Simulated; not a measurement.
# Trimethyl borate (C₃H₉BO₃): single points with varied inputs, part 2 of 2

Gaussian basis; the settings change from run to run. Earlier steps stand in the parts before.

## (7) HSE06/def2-TZVPD

Set apart from the defaults: charge -1, multiplicity 2, coordinates scaled by 1.12.

in.yaml

```yaml
crystal:
  periodic: [false, false, false]
  atoms:
    - {symbol: C, position_ang: [1.579983, -2.145742, -0.390609]}
    - {symbol: O, position_ang: [0.724992, -1.220426, 0.564734]}
    - {symbol: B, position_ang: [-0.001820, -0.001819, 0.003076]}
    - {symbol: O, position_ang: [0.095400, 0.326347, -1.484076]}
    - {symbol: C, position_ang: [-0.655438, 1.588291, -2.070230]}
    - {symbol: O, position_ang: [-0.825820, 0.888822, 0.928665]}
    - {symbol: C, position_ang: [-0.929230, 0.552766, 2.470173]}
    - {symbol: H, position_ang: [0.884740, -2.639969, -1.269099]}
    - {symbol: H, position_ang: [2.485568, -1.517472, -0.924009]}
    - {symbol: H, position_ang: [2.058722, -3.038382, 0.291602]}
    - {symbol: H, position_ang: [-1.864619, 1.506291, -1.896090]}
    - {symbol: H, position_ang: [-0.424820, 1.631256, -3.268661]}
    - {symbol: H, position_ang: [-0.260381, 2.622613, -1.547427]}
    - {symbol: H, position_ang: [-1.634234, 1.405300, 2.987282]}
    - {symbol: H, position_ang: [0.173297, 0.565592, 3.002558]}
    - {symbol: H, position_ang: [-1.431764, -0.548889, 2.651840]}
basis:
  gaussian: {orbitals: def2-TZVPD}
total_charge: -1
magnetization: {spin_polarized: true, initial_magnetization: 1}
hamiltonian: {xc: {name: HSE06}}
```

On the command line:

```bash
$ dft run in.yaml --threads 2 --pin off --events-out ev --progress --plain --max-ram 32768MiB --backend cuda --devices 0, --max-vram 18GiB
```

Output, cut to the lines that bear on the results:

```text
Functional definition: HSE06
  name "HSE06"
  cite "Heyd, Scuseria & Ernzerhof, J. Chem. Phys. 118, 8207 (2003) doi:10.1063/1.1564060"
  cite "Krukau, Vydrov, Izmaylov & Scuseria, J. Chem. Phys. 125, 224106 (2006) doi:10.1063/1.2404663"
  cite "Heyd & Scuseria, J. Chem. Phys. 120, 7274 (2004) doi:10.1063/1.1668634"
  cite "Ernzerhof & Perdew, J. Chem. Phys. 109, 3313 (1998) doi:10.1063/1.476928"
  cite "Perdew, Burke & Ernzerhof, Phys. Rev. Lett. 77, 3865 (1996) doi:10.1103/PhysRevLett.77.3865"
  parent pbe
[...]
  # The whole range is PBE's own exchange, as in plane waves. The composition of these papers is wPBEh.
[...]
1698 factors; their error is unknown
234 factors; integrals over basis functions are off by at most 3.2e-7 eV
[...]
a density is far from that of the atoms, so the factors are made again for it
2425 factors; integrals over basis functions are off by at most 7.7e-4 eV
234 factors; integrals over basis functions are off by at most 3.2e-7 eV
[...]
mean field -10065.10730625 eV, -369.8858711298 hartree, gradient 1.4e-5 eV, S^2 0.750216; 0 other end points of the search recorded, 0 dependent functions left out
reference -10065.10737706 eV, -369.8858737321 hartree; 29, 28 occupied and 320, 321 virtual orbitals, 2425 factors
Total energy: -10065.10737706 eV, -369.8858737321 hartree
```

It took 28 s on 1 × H100 (card shared with other runs) with 2 threads of AMD EPYC 7R13, shared host; peak host memory 0.96 GiB.

⟨S²⟩ 0.750.

## (8) r2SCAN50/def2-TZVPP

This run has charge +1, multiplicity 2, the search for lower states set to full.

in.yaml

```yaml
crystal:
  periodic: [false, false, false]
  atoms:
    - {symbol: C, position_ang: [1.410699, -1.915841, -0.348758]}
    - {symbol: O, position_ang: [0.647315, -1.089666, 0.504226]}
    - {symbol: B, position_ang: [-0.001625, -0.001624, 0.002746]}
    - {symbol: O, position_ang: [0.085179, 0.291381, -1.325068]}
    - {symbol: C, position_ang: [-0.585213, 1.418117, -1.848420]}
    - {symbol: O, position_ang: [-0.737339, 0.793591, 0.829165]}
    - {symbol: C, position_ang: [-0.829669, 0.493541, 2.205511]}
    - {symbol: H, position_ang: [0.789947, -2.357115, -1.133124]}
    - {symbol: H, position_ang: [2.219257, -1.354886, -0.825008]}
    - {symbol: H, position_ang: [1.838145, -2.712841, 0.260359]}
    - {symbol: H, position_ang: [-1.664839, 1.344903, -1.692938]}
    - {symbol: H, position_ang: [-0.379303, 1.456479, -2.918447]}
    - {symbol: H, position_ang: [-0.232483, 2.341619, -1.381631]}
    - {symbol: H, position_ang: [-1.459138, 1.254732, 2.667216]}
    - {symbol: H, position_ang: [0.154729, 0.504993, 2.680855]}
    - {symbol: H, position_ang: [-1.278361, -0.490080, 2.367715]}
basis:
  gaussian: {orbitals: def2-TZVPP}
total_charge: 1
magnetization: {spin_polarized: true, initial_magnetization: 1}
hamiltonian: {xc: {name: r2SCAN50}}
scf: {lower_state_search: full}
```

Launched as before.

Output, cut to the lines that bear on the results:

```text
Functional definition: r2SCAN50
  name "r2SCAN50"
  cite "Bursch, Neugebauer, Ehlert & Grimme, J. Chem. Phys. 156, 134105 (2022) doi:10.1063/5.0086040"
  cite "Furness, Kaplan, Ning, Perdew & Sun, J. Phys. Chem. Lett. 11, 8208 (2020) doi:10.1021/acs.jpclett.0c02405"
  cite "Furness, Kaplan, Ning, Perdew & Sun, J. Phys. Chem. Lett. 11, 9248 (2020) doi:10.1021/acs.jpclett.0c03077"
  parent r2scan
[...]
1934 factors; their error is unknown
[...]
mean field -10064.41811686 eV, -369.8605438868 hartree, gradient 5.0e-6 eV, S^2 0.770422; 8 other end points of the search recorded, 0 dependent functions left out
reference -10064.41812692 eV, -369.8605442567 hartree; 28, 27 occupied and 315, 316 virtual orbitals, 1934 factors
Total energy: -10064.41812692 eV, -369.8605442567 hartree
```

Wall time 33 s (1 × H100 (card shared with other runs) with 2 threads of AMD EPYC 7R13, shared host); peak host memory 1.1 GiB.

⟨S²⟩ 0.770.

## (9) revPBE0/def2-mTZVP

Options: charge +1, multiplicity 2, a grid of angular degree 47, D3(BJ) with three-body dispersion.

in.yaml, as its differences from that of step 8:

```diff
@@ -20,6 +20,6 @@
 basis:
-  gaussian: {orbitals: def2-TZVPP}
+  gaussian: {orbitals: def2-mTZVP, final_grid: {core_spheres: 20, valence_spheres: 16, degree: 47}}
 total_charge: 1
 magnetization: {spin_polarized: true, initial_magnetization: 1}
-hamiltonian: {xc: {name: r2SCAN50}}
-scf: {lower_state_search: full}
+hamiltonian: {xc: {name: revPBE0}, dispersion: d3bjatm}
+output: {forces: true}
```

On the command line:

```bash
$ dft run in.yaml --threads 2 --pin off --events-out ev --progress --plain --max-ram 32768MiB --backend cpu
```

Output, cut to the lines that bear on the results:

```text
Functional definition: revPBE0
  name "revPBE0"
  cite "Zhang & Yang, Phys. Rev. Lett. 80, 890 (1998) doi:10.1103/PhysRevLett.80.890"
  cite "Adamo & Barone, J. Chem. Phys. 110, 6158 (1999) doi:10.1063/1.478522"
  cite "Perdew, Burke & Ernzerhof, Phys. Rev. Lett. 77, 3865 (1996) doi:10.1103/PhysRevLett.77.3865"
[...]
1661 factors; integrals over basis functions are off by at most 1.0e-3 eV
[...]
mean field -10067.03962586 eV, -369.9568825657 hartree, gradient 1.2e-5 eV, S^2 0.759704; 7 other end points of the search recorded, 0 dependent functions left out
[...]
reference -10067.03967250 eV, -369.9568842797 hartree; 28, 27 occupied and 147, 148 virtual orbitals, 1661 factors
Total energy: -10067.65205956 eV, -369.9793890893 hartree
Atom 0 at     1.410699    -1.915841    -0.348758 Å, force     0.303401    -0.542635     0.371849 eV/Å
[...]
Atom 6 at    -0.829669     0.493541     2.205511 Å, force    -0.708938     0.874458     0.489848 eV/Å
Atom 7 at     0.789947    -2.357115    -1.133124 Å, force    -0.131248     0.108720    -0.195520 eV/Å
Atom 8 at     2.219257    -1.354886    -0.825008 Å, force    -0.006041     0.197189    -0.168316 eV/Å
Atom 9 at     1.838145    -2.712841     0.260359 Å, force    -0.062657     0.093211    -0.020235 eV/Å
Atom 10 at    -1.664839     1.344903    -1.692938 Å, force    -0.051743    -0.025239     0.052419 eV/Å
Atom 11 at    -0.379303     1.456479    -2.918447 Å, force    -0.007392    -0.024835     0.114444 eV/Å
Atom 12 at    -0.232483     2.341619    -1.381631 Å, force     0.024283     0.027293     0.068794 eV/Å
Atom 13 at    -1.459138     1.254732     2.667216 Å, force     0.050373    -0.035785    -0.125764 eV/Å
Atom 14 at     0.154729     0.504993     2.680855 Å, force     0.266607    -0.202015    -0.114064 eV/Å
Atom 15 at    -1.278361    -0.490080     2.367715 Å, force     0.131576    -0.294864    -0.143284 eV/Å
Dipole moment:    -0.152653     0.124996     0.298134 e Å
```

Run time: 57 s. Hardware: 2 threads of AMD EPYC 7R13, shared host; peak memory 0.78 GiB.

Largest force 1.939 eV/Å, ⟨S²⟩ 0.760.

## (10) r2SCAN/6-31G

Options: D4 dispersion, high accuracy, the search for lower states set to full.

in.yaml, as its differences from that of step 9:

```diff
@@ -20,6 +20,5 @@
 basis:
-  gaussian: {orbitals: def2-mTZVP, final_grid: {core_spheres: 20, valence_spheres: 16, degree: 47}}
-total_charge: 1
-magnetization: {spin_polarized: true, initial_magnetization: 1}
-hamiltonian: {xc: {name: revPBE0}, dispersion: d3bjatm}
-output: {forces: true}
+  gaussian: {orbitals: 6-31G}
+hamiltonian: {xc: {name: r2SCAN}, dispersion: d4}
+accuracy: high
+scf: {lower_state_search: full}
```

Same command.

Output:

```text
Functional definition: r2SCAN
  name "r2SCAN"
  cite "Furness, Kaplan, Ning, Perdew & Sun, J. Phys. Chem. Lett. 11, 8208 (2020) doi:10.1021/acs.jpclett.0c02405"
  cite "Furness, Kaplan, Ning, Perdew & Sun, J. Phys. Chem. Lett. 11, 9248 (2020) doi:10.1021/acs.jpclett.0c03077"
  parent r2scan
  parameter k0 = 0.174
  parameter k1 = 0.065
  parameter a1 = 4.9479
  exchange = r2scan_x(k0 = k0, k1 = k1, a1 = a1)
  correlation = r2scan_c
2170 factors; integrals over basis functions are off by at most 5.6e-9 eV
mean field evaluation 1: about -10060.2999 eV, gradient 6.8e1 eV
mean field evaluation 2: about -10060.2610 eV, gradient 6.8e1 eV
mean field evaluation 4: about -10069.2994 eV, gradient 1.0e1 eV
mean field evaluation 8: about -10069.5005 eV, gradient 4.3e-1 eV
mean field evaluation 16: about -10069.5010 eV, gradient 8.1e-5 eV
mean field -10069.50097657 eV, -370.0473355360 hartree, gradient 1.3e-8 eV, S^2 0.000000; 0 other end points of the search recorded, 0 dependent functions left out
reference -10069.50097726 eV, -370.0473355614 hartree; 28, 28 occupied and 53, 53 virtual orbitals, 2170 factors
Total energy: -10069.58215811 eV, -370.0503189025 hartree
```

Wall time 9 s (2 threads of AMD EPYC 7R13, shared host).

## (11) All runs side by side

```csv
level,charge,multiplicity,geometry,functions,energy (eV),time
B97M-V/6-31G,0,3,relaxed,81,-10065.555,5 min
B2PLYP/x2c-TZVPPall,-1,2,relaxed,343,-10078.461,19 s
B97M-V/pcseg-2,0,1,relaxed,336,-10080.861,13 s
wB97X-V/cc-pVTZ-DK,0,1,relaxed,336,-10084.979,14 s
RPBE/def2-mTZVP,0,1,relaxed,175,-10081.587,3.7 s
HSE06/def2-TZVPD,-1,2,scaled,349,-10065.107,28 s
r2SCAN50/def2-TZVPP,1,2,relaxed,343,-10064.418,33 s
revPBE0/def2-mTZVP,1,2,relaxed,175,-10067.652,57 s
r2SCAN/6-31G,0,1,relaxed,81,-10069.582,9 s
```

## (12) Outcome

This closing draws on all 2 parts.

```
                                         quantity                   value
                                             runs                       9
                                         quickest  RPBE/def2-mTZVP, 3.7 s
                                          slowest     B97M-V/6-31G, 5 min
spread of total energies, same state and geometry                 15.4 eV
                  dipole, same state and geometry          0.00 to 0.00 D
```

What this shows: Run time spans a factor of 82, from RPBE/def2-mTZVP to B97M-V/6-31G. The jobs differ in tasks and options as well as level. Total energies at one charge and spin differ by 15 eV between levels, so only differences within one level mean anything. At the PBE0-D4/def2-TZVP geometry and in the same state, runs without warnings or point charges leave forces up to 0.83 eV/Å (RPBE/def2-mTZVP).
